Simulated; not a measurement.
# Te²⁺ in [Kr] 4d10 5s2 5p2: an all-electron calculation

What are the levels of the tellurium ion Te2+, how large are its shells, and how does its energy divide?

Method: non-relativistic Kohn-Sham, SCAN, spin-unpolarised, spherical densities, point nucleus. Code: a radial shooting solver on a logarithmic mesh, Libxc functionals.

### Step 1. The system

| Item | Value |
| --- | --- |
| element | tellurium (Z = 52) |
| charge | +2 |
| electrons | 50 |
| configuration | [Kr] 4d10 5s2 5p2 |

The outer shells:

Te²⁺
```
[Kr] core
4d [↑↓][↑↓][↑↓][↑↓][↑↓]
5s [↑↓]
5p [↑ ][↑ ][  ]
```

### Step 2. The run

Settings of this run:

```text
Z 52
configuration [Kr] 4d10 5s2 5p2
relativity non-relativistic
functional scan,scan
spin unpolarised
nucleus point
```

Started as:

```sh
python run_ks.py task.json out
```

This one command runs every case of the session in turn.

Q: Predict the outcome of this run.

As calculated:

```
                        quantity                value
                    total energy  -6613.73927 hartree
exchange-correlation share of it               2.59 %
                            −T/E               0.9996
          highest occupied level       5p, -22.361 eV
    most extended occupied level  5p, <r> = 2.35 bohr
 radius at density 0.001 e/bohr³            3.96 bohr
    maxima of the radial density                    4
         ionisation energy, NIST      27.84 (exp.) eV
```

5 principal shells are occupied and 4 maxima appear in the radial density; where shells overlap, one shows as a shoulder or not at all. −T/E = 0.9996, near the virial value of 1. The top level binds by 22.361 eV, 80 % of the NIST ionisation energy of 27.84 eV; the potential of a semilocal functional falls off too fast, so its top eigenvalue is too shallow. Relativity is left out here, which matters for elements this heavy. Spin polarisation and multiplet splitting are left out.

**Sources of the measured values.**

NIST reports: ionisation energy of Te²⁺ 27.84 ± 0.04 eV.

Time and hardware: the run behind this needed 0.16 s on one thread (processor not recorded).
